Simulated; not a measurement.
# TlI: from bands to localised orbitals, part 4 of 4

Aim: build maximally localised Wannier functions for TlI from several sets of trial orbitals, and check spreads and centres, and how well the models interpolate the bands. Plan: PBE, anion s p, 4×4×4; PBE, anion s p, 4×4×2; PBE, anion s p, 6×6×4; PBE, anion p, 4×4×4; PBE, all s p, disentangled, 4×4×4; PBE, cation s and anion p, disentangled, 4×4×4; r2SCAN, anion s p, 4×4×4; r2SCAN, all s p, disentangled, 4×4×4; r2SCAN, cation s and anion p, disentangled, 4×4×4 (level, trial orbitals, Wannier mesh).

Plane waves, PAW; no spin-orbit coupling unless a run is so named. Earlier steps stand in the parts before.

## 12. Results

What follows sums up all 4 parts.

| quantity | value |
| --- | --- |
| total spread, PBE, anion s p, 4×4×4 | 28.42 Å² over 8 functions |
| total spread, PBE, anion s p, 4×4×2 | 19.71 Å² over 8 functions |
| total spread, PBE, anion s p, 6×6×4 | 29.68 Å² over 8 functions |
| total spread, PBE, anion p, 4×4×4 | 26.46 Å² over 6 functions |
| total spread, PBE, all s p, disentangled, 4×4×4 | 36.63 Å² over 16 functions |
| total spread, PBE, cation s and anion p, disentangled, 4×4×4 | 31.26 Å² over 8 functions |
| total spread, r2SCAN, anion s p, 4×4×4 | 28.19 Å² over 8 functions |
| total spread, r2SCAN, all s p, disentangled, 4×4×4 | 36.16 Å² over 16 functions |
| total spread, r2SCAN, cation s and anion p, disentangled, 4×4×4 | 31.59 Å² over 8 functions |
| centres of the first set | 0.50 to 0.70 Å from the nearest atom |

**Reading.** With PBE, anion s p, 4×4×4 the 8 functions move off the atoms, with a mean spread of 3.55 Å²; 92 % of the total is gauge invariant. The total spread goes from 19.71 Å² on 4×4×2 to 29.68 Å² on 6×6×4: finite differences in k understate it on coarse meshes, while the largest miss of a band goes from 2.09 to 0.04 eV. On one set and mesh the functional gives 28.42 (PBE), 28.19 (r2SCAN) Å². The disentangled models miss some band by up to 2.6 eV, which may lie outside their frozen windows.

Run times: 9 timed runs behind this (inputs of 4 atoms) took 12 to 93 s of wall time each (median 31 s), on 4 threads of Arm Neoverse N1. Launch command: `dft run input.yaml --threads 4 --pin off --max-ram 3686MiB --backend cpu --events-out ev --progress --plain --runs-dir out`. The hosts were shared, and the program was a development build.
